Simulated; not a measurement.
# Si2As: one candidate of a structure search, part 2 of 4

The task: take a trial cell of Si2As to zero force and stress.

DFT PBE, scalar-relativistic, plane waves, PAW. Earlier steps stand in the parts before.

### Step 4. Final relaxation

The end of the coarse run is made exact in the group found at a tolerance of 0.06 Å and reduced to its primitive cell.

The input, input.yaml:

```yaml
crystal:
  lattice:
    - [3.6826144565, 0.0, 0.0]
    - [-1.8413072282, 3.1892376716, 0.0]
    - [0.0, 0.0, 10.3397674628]
  atoms:
    - { symbol: Si, position: [0.3333333333, 0.6666666667, 0.3623915092] }
    - { symbol: Si, position: [0.6666666667, 0.3333333333, 0.6376084908] }
    - { symbol: Si, position: [0.6666666667, 0.3333333333, 0.8623915092] }
    - { symbol: Si, position: [0.3333333333, 0.6666666667, 0.1376084908] }
    - { symbol: As, position: [0.0, 0.0, 0.5] }
    - { symbol: As, position: [0.0, 0.0, 0.0] }
basis:
  ecutwfc: 420
kpoints:
  mp_grid: { grid: [12, 12, 4] }
hamiltonian:
  xc: pbe
scf:
  occupations: { method: gaussian, width: 0.1 }
output:
  forces: true
  stress: true
  eigenvalues: true
  write_density: true
  write_potential: true
  elf: true
  volumetric_format: npy
relax:
  adjacent_minimum: "off"
  f_tol: 0.01
  max_steps: 80
  cell: { stress_tol: 0.05 }
```

On the command line:

```sh
$ dft run input.yaml --threads 1 --pin off --max-ram 2560MiB --backend cpu --events-out ev --progress --plain --runs-dir out
```

What it wrote:

```text
Warning: RAYON_NUM_THREADS=1 ignored (pool sized by the plan → 1); use --threads N
Engine: dft, x86_64-unknown-linux-gnu
Pseudopotentials: kind: paw
Pseudopotential: Si, paw, valence charge 4, recommended cutoff 420 eV (normal), Si.paw
Pseudopotential: As, paw, valence charge 15, recommended cutoff 420 eV (normal), As.paw
Functional definition: PBE
  parameter kappa = 0.804
  parameter beta = 0.06672455060314922
  exchange = pbe_x(kappa = kappa, mu = beta*pi^2/3)
  correlation = pbe_c(beta = beta)
Crystal: 6 atoms, lattice volume = 121.438 Å³
Basis set: ecut = 420 eV, 2351 PW (Γ), exchange–correlation on 50×50×144 points (8 copies of the dense FFT grid, shifted against one another)
Bands: 29, of which v1, the nominal top of the filled ones, is band 23 counted from 1 (22 counted from 0)
Symmetry: 24 space group operations
Space group: P63/mmc (ITA 194), of the structure as read, at distance tolerance 5.0e-5 Å
k-points: 57 of 576
Non-local potential: Si, projectors of the file, l = 0: 2, l = 1: 2, l = 2: 2
Non-local potential: As, projectors of the file, l = 0: 2, l = 1: 2, l = 2: 3, l = 3: 1
PAW form: soft (Blöchl's): semilocal exchange-correlation on the pseudo side does not see the compensation charge
PAW one-centre angular grid: Si, 110 points (default); XC on 64 Gauss nodes
PAW one-centre angular grid: As, 590 points (default); XC on 64 Gauss nodes
Initial density: superposition of atomic densities (neutral atoms: chi_scale 0, normalization atom), corrected by the library's trained network
Initial wavefunctions: pseudopotential atomic-orbital guess
Functional: x = pbe(κ = 0.804, μ = 0.2195149727645171), c = pbe(β = 0.06672455060314922)
SCF iter   1: F=—  HF=-12252.443023 eV  |F-HF|=—  |Δ(HF+E_count)|=         —  Δρ=2.68e-3  dr2=1.41e-2  ethr=1.77e-3  ⟨swp⟩=6.1  Hψ=7572  notcnv=0
preconditioner: auto → Kerker (q_TF=auto, 2.321 Å⁻¹)  [metal: Δε(μ)=0.018 eV  Ē_g=7.824 eV  σ=0.100 eV  W_gap=0.10  n_scr=36 (ndim 8)  ℏωp=17.2 eV  f_vac=0.000  D(μ)=2.66/eV (n_scr^D=12)]
SCF iter   2: F=—  HF=-12252.441350 eV  |F-HF|=—  |Δ(HF+E_count)|=   1.67e-3  Δρ=1.58e-3  dr2=4.90e-3  ethr=3.07e-5  ⟨swp⟩=1.5  Hψ=2289  notcnv=0
SCF iter   3: F=—  HF=-12252.441151 eV  |F-HF|=—  |Δ(HF+E_count)|=   1.99e-4  Δρ=4.15e-4  dr2=4.14e-4  ethr=1.06e-5  ⟨swp⟩=2.0  Hψ=2845  notcnv=0
SCF iter   4: F=—  HF=-12252.440889 eV  |F-HF|=—  |Δ(HF+E_count)|=   2.62e-4  Δρ=2.30e-4  dr2=8.74e-5  ethr=9.01e-7  ⟨swp⟩=2.0  Hψ=2883  notcnv=0
SCF iter   5: F=—  HF=-12252.440946 eV  |F-HF|=—  |Δ(HF+E_count)|=   5.70e-5  Δρ=8.07e-5  dr2=8.61e-6  ethr=1.90e-7  ⟨swp⟩=2.1  Hψ=2845  notcnv=0
SCF iter   6: F=—  HF=-12252.440939 eV  |F-HF|=—  |Δ(HF+E_count)|=   6.96e-6  Δρ=1.94e-5  dr2=6.72e-7  ethr=1.87e-8  ⟨swp⟩=2.0  Hψ=2884  notcnv=0
SCF iter   7: F=-12252.440939 eV  HF=-12252.440939 eV  |F-HF|=2.21e-9  |Δ(HF+E_count)|=   7.64e-8  Δρ=4.38e-6  dr2=3.07e-8  ethr=2.17e-10  ⟨swp⟩=12.1  Hψ=11625  notcnv=0
SCF 1 converged in 7 iterations: F = -12252.440939 eV  dr2 = 3.07e-8
relax step   1: F+E_penalty+E_count = -12252.44093911 eV  Δ(F+E_penalty+E_count) = +0.000e0 eV  max|allowed force component| = 6.790e-2 eV/Å  Δτ_max = 0.0000 Å  P = +1.042 GPa  Ω = 121.438 Å³  (7 SCF iters, dr2 threshold 1.00e-7 eV, accepted)
Crystal: 6 atoms, lattice volume = 122.727 Å³
Basis set: ecut = 420 eV, 2423 PW (Γ), exchange–correlation on 50×50×144 points (8 copies of the dense FFT grid, shifted against one another)
Initial density: handed on by an earlier stage of this run
Initial wavefunctions: those handed on with the density
iter 1 solved again at ethr=1.33e-6 eV; its pass at ethr=3.10e-3 eV (dr2=6.14e-4 eV) is discarded
SCF iter   1: F=—  HF=-12252.447632 eV  |F-HF|=—  |Δ(HF+E_count)|=         —  Δρ=7.42e-4  dr2=7.27e-4  ethr=1.33e-6  ⟨swp⟩=2.2  Hψ=8660  notcnv=0
preconditioner: auto → Kerker (q_TF=auto, 2.317 Å⁻¹)  [metal: Δε(μ)=0.020 eV  Ē_g=7.748 eV  σ=0.100 eV  W_gap=0.11  n_scr=36 (ndim 8)  ℏωp=17.1 eV  f_vac=0.000  D(μ)=2.47/eV (n_scr^D=6)]
SCF iter   2: F=—  HF=-12252.447531 eV  |F-HF|=—  |Δ(HF+E_count)|=   1.01e-4  Δρ=4.63e-4  dr2=3.01e-4  ethr=1.33e-6  ⟨swp⟩=1.0  Hψ=1653  notcnv=0
SCF iter   3: F=—  HF=-12252.447533 eV  |F-HF|=—  |Δ(HF+E_count)|=   1.85e-6  Δρ=7.15e-5  dr2=9.93e-6  ethr=6.54e-7  ⟨swp⟩=2.0  Hψ=2224  notcnv=0
SCF iter   4: F=—  HF=-12252.447535 eV  |F-HF|=—  |Δ(HF+E_count)|=   2.48e-6  Δρ=2.22e-5  dr2=7.63e-7  ethr=2.16e-8  ⟨swp⟩=2.2  Hψ=2449  notcnv=0
SCF iter   5: F=-12252.447536 eV  HF=-12252.447536 eV  |F-HF|=4.62e-7  |Δ(HF+E_count)|=   5.70e-7  Δρ=6.85e-6  dr2=7.30e-8  ethr=1.30e-9  ⟨swp⟩=10.1  Hψ=13909  notcnv=0
SCF 2 converged in 5 iterations: F = -12252.447536 eV  dr2 = 7.30e-8
  Residual-converged pass: ⟨swp⟩=1.0  Hψ=1881  notcnv=0  max |occ|·‖R‖ = 7.0e-9 eV (tolerance 1.0e-8 eV)  dr2=7.30e-8  dr2_onsite=5.59e-7  max |Δocc| = 2.1e-12
relax step   2: F+E_penalty+E_count = -12252.44753557 eV  Δ(F+E_penalty+E_count) = -6.596e-3 eV  max|allowed force component| = 6.866e-2 eV/Å  Δτ_max = 0.0090 Å  P = +0.066 GPa  Ω = 122.727 Å³  energy of the carried Pulay correction = -1.562e-4 eV  (5 SCF iters, dr2 threshold 6.00e-7 eV, accepted)
Crystal: 6 atoms, lattice volume = 122.933 Å³
iter 1 solved again at ethr=2.58e-7 eV; its pass at ethr=3.10e-3 eV (dr2=1.19e-4 eV) is discarded
SCF iter   1: F=—  HF=-12252.447989 eV  |F-HF|=—  |Δ(HF+E_count)|=         —  Δρ=2.15e-4  dr2=1.27e-4  ethr=2.58e-7  ⟨swp⟩=2.1  Hψ=7661  notcnv=0
preconditioner: auto → Kerker (q_TF=auto, 2.316 Å⁻¹)  [metal: Δε(μ)=0.010 eV  Ē_g=7.745 eV  σ=0.100 eV  W_gap=0.06  n_scr=36 (ndim 8)  ℏωp=17.1 eV  f_vac=0.000  D(μ)=2.60/eV (n_scr^D=6)]
SCF iter   2: F=—  HF=-12252.448025 eV  |F-HF|=—  |Δ(HF+E_count)|=   3.64e-5  Δρ=1.25e-4  dr2=4.15e-5  ethr=2.58e-7  ⟨swp⟩=1.2  Hψ=1675  notcnv=0
SCF iter   3: F=—  HF=-12252.448016 eV  |F-HF|=—  |Δ(HF+E_count)|=   9.35e-6  Δρ=2.07e-5  dr2=9.50e-7  ethr=9.02e-8  ⟨swp⟩=2.2  Hψ=2378  notcnv=0
SCF iter   4: F=-12252.448015 eV  HF=-12252.448015 eV  |F-HF|=2.60e-8  |Δ(HF+E_count)|=   6.05e-7  Δρ=1.15e-5  dr2=2.01e-7  ethr=6.41e-10  ⟨swp⟩=10.3  Hψ=14143  notcnv=0
SCF 3 converged in 4 iterations: F = -12252.448015 eV  dr2 = 2.01e-7
relax step   3: F+E_penalty+E_count = -12252.44801525 eV  Δ(F+E_penalty+E_count) = -4.797e-4 eV  max|allowed force component| = 7.298e-3 eV/Å  Δτ_max = 0.0035 Å  P = +0.000 GPa  Ω = 122.933 Å³  energy of the carried Pulay correction = -1.809e-4 eV  (4 SCF iters, dr2 threshold 2.95e-7 eV, accepted)
Crystal: 6 atoms, lattice volume = 122.922 Å³
iter 1 solved again at ethr=9.86e-9 eV; its pass at ethr=3.10e-3 eV (dr2=4.54e-6 eV) is discarded
SCF iter   1: F=—  HF=-12252.447977 eV  |F-HF|=—  |Δ(HF+E_count)|=         —  Δρ=4.75e-5  dr2=6.34e-6  ethr=9.86e-9  ⟨swp⟩=2.1  Hψ=8417  notcnv=0
preconditioner: auto → Kerker (q_TF=auto, 2.316 Å⁻¹)  [metal: Δε(μ)=0.010 eV  Ē_g=7.744 eV  σ=0.100 eV  W_gap=0.06  n_scr=36 (ndim 8)  ℏωp=17.1 eV  f_vac=0.000  D(μ)=2.59/eV (n_scr^D=6)]
SCF iter   2: F=—  HF=-12252.448036 eV  |F-HF|=—  |Δ(HF+E_count)|=   5.91e-5  Δρ=2.76e-5  dr2=2.16e-6  ethr=9.86e-9  ⟨swp⟩=2.0  Hψ=1903  notcnv=0
SCF iter   3: F=—  HF=-12252.448035 eV  |F-HF|=—  |Δ(HF+E_count)|=   5.97e-7  Δρ=5.00e-6  dr2=7.27e-8  ethr=4.69e-9  ⟨swp⟩=2.1  Hψ=2185  notcnv=0
SCF iter   4: F=—  HF=-12252.448035 eV  |F-HF|=—  |Δ(HF+E_count)|=   2.32e-8  Δρ=2.92e-6  dr2=1.86e-8  ethr=1.58e-10  ⟨swp⟩=2.0  Hψ=2954  notcnv=0
SCF iter   5: F=-12252.448035 eV  HF=-12252.448035 eV  |F-HF|=1.00e-10  |Δ(HF+E_count)|=  5.29e-10  Δρ=1.10e-6  dr2=1.94e-9  ethr=1.49e-11  ⟨swp⟩=7.1  Hψ=8446  notcnv=0
SCF 4 converged in 5 iterations: F = -12252.448035 eV  dr2 = 1.94e-9
relax step   4: F+E_penalty+E_count = -12252.44803546 eV  Δ(F+E_penalty+E_count) = -2.021e-5 eV  max|allowed force component| = 1.148e-3 eV/Å  Δτ_max = 0.0001 Å  P = -0.004 GPa  Ω = 122.922 Å³  energy of the carried Pulay correction = -1.796e-4 eV  (5 SCF iters, dr2 threshold 6.85e-9 eV, accepted)
Initial wavefunctions: pseudopotential atomic-orbital guess (no wavefunctions were taken with the density)
iter 1 solved again at ethr=3.22e-8 eV; its pass at ethr=3.10e-3 eV (dr2=1.48e-5 eV) is discarded
SCF iter   1: F=—  HF=-12252.448176 eV  |F-HF|=—  |Δ(HF+E_count)|=         —  Δρ=1.13e-5  dr2=1.41e-8  ethr=3.22e-8  ⟨swp⟩=3.1  Hψ=11668  notcnv=0
preconditioner: auto → Kerker (q_TF=auto, 2.316 Å⁻¹)  [metal: Δε(μ)=0.009 eV  Ē_g=7.744 eV  σ=0.100 eV  W_gap=0.05  n_scr=36 (ndim 8)  ℏωp=17.1 eV  f_vac=0.000  D(μ)=2.59/eV (n_scr^D=6)]
SCF iter   2: F=—  HF=-12252.448237 eV  |F-HF|=—  |Δ(HF+E_count)|=   6.14e-5  Δρ=6.24e-6  dr2=9.69e-9  ethr=3.06e-11  ⟨swp⟩=3.0  Hψ=3493  notcnv=0
SCF iter   3: F=—  HF=-12252.448237 eV  |F-HF|=—  |Δ(HF+E_count)|=   1.74e-7  Δρ=2.61e-6  dr2=2.17e-9  ethr=2.11e-11  ⟨swp⟩=2.3  Hψ=2398  notcnv=0
SCF iter   4: F=—  HF=-12252.448237 eV  |F-HF|=—  |Δ(HF+E_count)|=   2.87e-8  Δρ=3.03e-7  dr2=1.35e-10  ethr=4.71e-12  ⟨swp⟩=2.3  Hψ=2617  notcnv=0
SCF iter   5: F=-12252.448237 eV  HF=-12252.448237 eV  |F-HF|=1.82e-12  |Δ(HF+E_count)|=  3.35e-10  Δρ=1.09e-7  dr2=3.39e-11  ethr=1.00e-12  ⟨swp⟩=6.0  Hψ=7345  notcnv=0
SCF 5 converged in 5 iterations: F = -12252.448237 eV  dr2 = 3.39e-11
relax step   5: F+E_penalty+E_count = -12252.44823734 eV  Δ(F+E_penalty+E_count) = -2.019e-4 eV  max|allowed force component| = 1.097e-3 eV/Å  Δτ_max = 0.0000 Å  P = -0.002 GPa  Ω = 122.922 Å³  stress off target by 1.27e-2 GPa  SCF on the basis re-selected at this cell (its energy is not comparable with the rows above)  (5 SCF iters)
basis re-selected at this cell: Δ(F+E_penalty+E_count) = -2.019e-4 eV, ΔP = +0.002 GPa vs the last step (what re-selecting the basis moved, of the pressure what is left beyond the Pulay correction that the steps carried, after the strain that the cell walked since its last selection, with what the two solves' SCF thresholds leave and, on support functions, any second-order correction that the steps lacked; it is no measure of the basis error at this ecutwfc). This SCF's stress stands 1.27e-2 GPa from its target on what of the cell is left free (relax.cell.stress_tol is 5.00e-2 GPa) and its largest allowed force component is 1.10e-3 eV/Å (relax.f_tol is 1.00e-2 eV/Å): within both
SCF converged after 5 iterations
Free energy (F): -12252.448237 eV
Harris-Foulkes:  -12252.448237 eV  (|F-HF|=1.82e-12)
Internal energy: -12252.435287 eV  (E = F + TS)
E sigma→0 (E₀):  -12252.441762 eV
Entropy (-TS):   -0.012951 eV (-2.158 meV/atom)
Fermi energy:    8.076349 eV
--- Per-component energies (eV) ---
  E_band       = -499.571717
  E_kinetic    = 360.434377
  E_local      = -4672.323523  (includes V_loc(G=0)·N_el)
  E_nonlocal   = -1235.823116
  E_hartree    = 2468.342884
  E_xc         = -377.284933
  E_vxc        = -342.837081  (∫ρ·V_xc dr)
  E_paw        = -5720.376413  (= ΣΔE_a)
  E_vpaw       = 454.291987  (= ΣTr[D̂ρ^β])
  E_aug_tail   = 0.000043  (compensation charges beyond the density's cutoff)
  E_ewald      = -3075.404604
  E_smearing   = -0.012951  (= −TS)
  E_closure    = 0.000000  (closes the sum)
  Σ components = -12252.448237   (vs F -12252.448237, Δ=0.00e0)
--- Forces (eV/Å), atoms counted from 1 ---
  atom   1  Si    -0.00000000     0.00000000     0.00109725
  atom   2  Si     0.00000000     0.00000000    -0.00109725
  atom   3  Si     0.00000000    -0.00000000     0.00109725
  atom   4  Si    -0.00000000     0.00000000    -0.00109725
  atom   5  As    -0.00000000     0.00000000    -0.00000000
  atom   6  As    -0.00000000    -0.00000000     0.00000000
  max |Σ_I F_I| component: 1.85e-17 eV/Å
--- Stress (GPa, compression-positive) ---
       -0.009759      -0.000000      -0.000000
       -0.000000      -0.009759       0.000000
       -0.000000       0.000000       0.012682
  P = ⅓ Tr σ = -0.0023 GPa (-0.023 kbar)
--- Band table (eV; the first three rows and the last of 57) ---
  k-point 0: bands = ["-28.0403", "-28.0403", "-28.0403", "-28.0403", "-28.0393", "-28.0393", "-28.0275", "-28.0275", "-28.0275", "-28.0275", "-5.9335", "-5.6447", "-2.1166", "0.3966", "0.5493", "5.4797", "6.4390", "6.7031", "6.7031", "6.9304", "6.9304", "8.8611", "8.8611", "9.1576", "10.0973", "10.0973", "10.7502", "10.9365", "10.9365"]
  k-point 1: bands = ["-28.0403", "-28.0403", "-28.0403", "-28.0403", "-28.0393", "-28.0393", "-28.0275", "-28.0275", "-28.0275", "-28.0275", "-5.8967", "-5.6936", "-1.9208", "-0.5578", "1.6707", "4.3971", "6.7315", "6.7315", "6.8910", "6.8910", "7.4612", "8.9809", "8.9809", "9.0501", "9.7599", "9.7599", "10.7335", "11.3872", "11.3872"]
  k-point 2: bands = ["-28.0403", "-28.0403", "-28.0403", "-28.0403", "-28.0393", "-28.0393", "-28.0275", "-28.0275", "-28.0275", "-28.0275", "-5.8011", "-5.8011", "-1.3749", "-1.3749", "2.9950", "2.9950", "6.8060", "6.8060", "6.8060", "6.8060", "8.5409", "8.5409", "9.3056", "9.3056", "9.3056", "9.3056", "10.9212", "10.9212", "12.1232"]
  k-point 56: bands = ["-28.0412", "-28.0412", "-28.0412", "-28.0412", "-28.0369", "-28.0369", "-28.0257", "-28.0257", "-28.0257", "-28.0257", "-3.2649", "-3.2649", "-0.7134", "-0.7134", "0.6375", "0.6375", "3.1479", "3.1479", "3.7193", "3.7193", "5.0400", "5.0400", "8.1814", "8.1814", "9.0625", "9.0625", "9.6745", "9.6745", "14.0991"]
--- Relaxed structure (4 steps of the walk, 4 accepted, 1 SCFs on fresh bases) ---
  F+E_penalty+E_count = -12252.44823734 eV   max|allowed force component| = 1.097e-3 eV/Å   (the final SCF, on the basis selected at the relaxed cell)
  cell:  # Å, volume = 122.9218 Å³
    - [3.686503352050803, -2.8898031300984583e-11, 0.0]
    - [-1.843251676000375, 3.192605554026932, 0.0]
    - [0.0, 0.0, 10.444055059954762]
  atoms:
    - { symbol: Si, position: [0.3333333333333333, 0.6666666666666667, 0.36186328873026663] }
    - { symbol: Si, position: [0.6666666666666665, 0.3333333333333333, 0.6381367112697336] }
    - { symbol: Si, position: [0.6666666666666665, 0.3333333333333333, 0.8618632887302665] }
    - { symbol: Si, position: [0.3333333333333333, 0.6666666666666667, 0.13813671126973345] }
    - { symbol: As, position: [7.692328916757231e-35, -2.392995616190457e-35, 0.5000000000000001] }
    - { symbol: As, position: [9.473254450325368e-35, -1.119177577288903e-35, -6.291450033395067e-20] }
```

Wall time 28 s (1 thread of Intel Xeon 6975P-C (Granite Rapids), shared host); peak memory 0.53 GiB.

Step by step:

```csv
step,E - E(step 1) (eV/cell),largest force component (eV/Å),pressure (GPa),volume (Å³)
1,0.0000,0.0679,1.04,121.44
2,-0.0066,0.0687,0.07,122.73
3,-0.0071,0.0073,0.00,122.93
4,-0.0071,0.0011,0.00,122.92
5,-0.0073,0.0011,0.00,122.92
```

Step 1 is the start. Step 5 repeats the geometry before it on a plane-wave basis chosen anew for that cell, so its energy need not be comparable with the rows above.

|  | before | after | change |
| --- | --- | --- | --- |
| a (Å) | 3.683 | 3.687 | +0.1 % |
| b (Å) | 3.683 | 3.687 | +0.1 % |
| c (Å) | 10.340 | 10.444 | +1.0 % |
| volume (Å³/atom) | 20.24 | 20.49 | +1.2 % |
| shortest distance (Å) | 2.324 | 2.337 | +0.5 % |
| space group (0.01 Å) | P6_3/mmc | P6_3/mmc | same |

The run keeps the 24 symmetry operations of the start, so it could not have lowered the symmetry.

Density in a lattice plane of the grid's cell (edges 3.69 and 10.44 Å, at 0.333 of the third edge), which holds Si.

Values in e/Å³, 12 rows by 6 columns:
```
0.25 0.19 0.25 0.39 0.31 0.40
0.16 0.08 0.16 0.33 0.17 0.33
0.10 0.05 0.10 0.33 0.54 0.33
0.16 0.08 0.16 0.33 0.17 0.33
0.25 0.19 0.25 0.40 0.32 0.40
0.28 0.41 0.27 0.15 0.12 0.15
0.25 0.40 0.25 0.09 0.05 0.09
0.16 0.23 0.16 0.07 0.04 0.07
0.10 0.14 0.10 0.05 0.04 0.05
0.16 0.23 0.16 0.07 0.04 0.07
0.25 0.40 0.25 0.09 0.05 0.09
0.28 0.41 0.27 0.14 0.12 0.15
```
Columns run along the first of these edges and rows up along the second, over one cell in 6 and 12 even steps from the bottom left corner. Atoms in the plane (fractional): Si at (0.67, 0.64), Si at (0.67, 0.86).

ELF in the same plane.

Values, 12 rows by 6 columns:
```
0.57 0.40 0.57 0.75 0.49 0.76
0.51 0.15 0.50 0.56 0.43 0.57
0.35 0.09 0.35 0.79 0.91 0.80
0.51 0.15 0.50 0.56 0.45 0.57
0.58 0.40 0.57 0.76 0.48 0.76
0.47 0.58 0.48 0.23 0.19 0.24
0.58 0.78 0.57 0.15 0.04 0.15
0.51 0.63 0.50 0.20 0.09 0.19
0.35 0.48 0.35 0.15 0.09 0.14
0.51 0.63 0.50 0.20 0.09 0.19
0.57 0.77 0.57 0.15 0.04 0.15
0.47 0.58 0.47 0.22 0.18 0.23
```
Columns run along the first of these edges and rows up along the second, over one cell in 6 and 12 even steps from the bottom left corner. Atoms in the plane (fractional): Si at (0.67, 0.64), Si at (0.67, 0.86).

Both are smooth fields of the valence electrons: close to the nuclei they are not physical.

The highest ELF values outside the cores: 0.91 on the Si–Si line, 1.1 Å from Si; 0.86 on the Si–As line, 0.9 Å from Si.

### Step 5. The kicked end on a coarse mesh

The end of the kicked run is made exact in the group found at a tolerance of 0.05 Å and reduced to its primitive cell.

The input, input.yaml:

```yaml
crystal:
  lattice:
    - [3.7332733781, 0.0, 0.0]
    - [0.6948422235, 6.6313803492, 0.0]
    - [1.5881116991, 0.767890562, 10.7551479571]
  atoms:
    - { symbol: Si, position: [0.2764159019, 0.1734680101, 0.6905137099] }
    - { symbol: Si, position: [0.8266218119, 0.9637795528, 0.6546444819] }
    - { symbol: Si, position: [0.9923236435, 0.3059386199, 0.3440492925] }
    - { symbol: Si, position: [0.5499590216, 0.7581779184, 0.3520584865] }
    - { symbol: Si, position: [0.9841456101, 0.3854883458, 0.1221594685] }
    - { symbol: Si, position: [0.7245591716, 0.7447820231, 0.1348581877] }
    - { symbol: Si, position: [0.4745754732, 0.0668885857, 0.8881111886] }
    - { symbol: Si, position: [0.0199864526, 0.8343823771, 0.8463177143] }
    - { symbol: As, position: [0.9896720588, 0.9468873979, 0.4271893392] }
    - { symbol: As, position: [0.4334637766, 0.4338390783, 0.4625258377] }
    - { symbol: As, position: [0.1867591723, 0.9794536287, 0.1011373649] }
    - { symbol: As, position: [0.5415179058, 0.4069144622, 0.9764349283] }
basis:
  ecutwfc: 420
kpoints:
  mp_grid: { grid: [6, 4, 2] }
hamiltonian:
  xc: pbe
scf:
  occupations: { method: gaussian, width: 0.1 }
  lower_state_search: "off"
output:
  forces: true
  stress: true
  eigenvalues: true
```

On the command line:

```sh
$ dft run input.yaml --threads 1 --pin off --max-ram 2560MiB --backend cpu --events-out ev --progress --plain --runs-dir out
```

What it wrote, shortened:

```text
Warning: RAYON_NUM_THREADS=1 ignored (pool sized by the plan → 1); use --threads N
[...]
[... 4 set-up lines as earlier in the session ...]
[...]
Crystal: 12 atoms, lattice volume = 266.263 Å³
[...]
  atom   5  Si     0.01098052     0.10385716    -0.06131986
  atom   6  Si     0.03808238     0.02418981    -0.00455298
  atom   7  Si    -0.03258417    -0.13081446     0.05466377
  atom   8  Si    -0.07899796     0.08086839    -0.05448149
[...]
--- Stress (GPa, compression-positive) ---
       -0.227916       0.118944       0.095681
        0.118944      -0.503554       0.006634
        0.095681       0.006634       0.171550
  P = ⅓ Tr σ = -0.1866 GPa (-1.866 kbar)
--- Band table (eV; the first three rows and the last of 28) ---
[...]
```

Wall time 15 s (1 thread of Intel Xeon 6975P-C (Granite Rapids), shared host); peak memory 0.64 GiB.

The probe gives pressure -0.2 GPa, largest force 0.26 eV/Å, gap on this mesh none (metal). A cheap, loose relaxation comes first.

(Continued in part 3 of 4.)
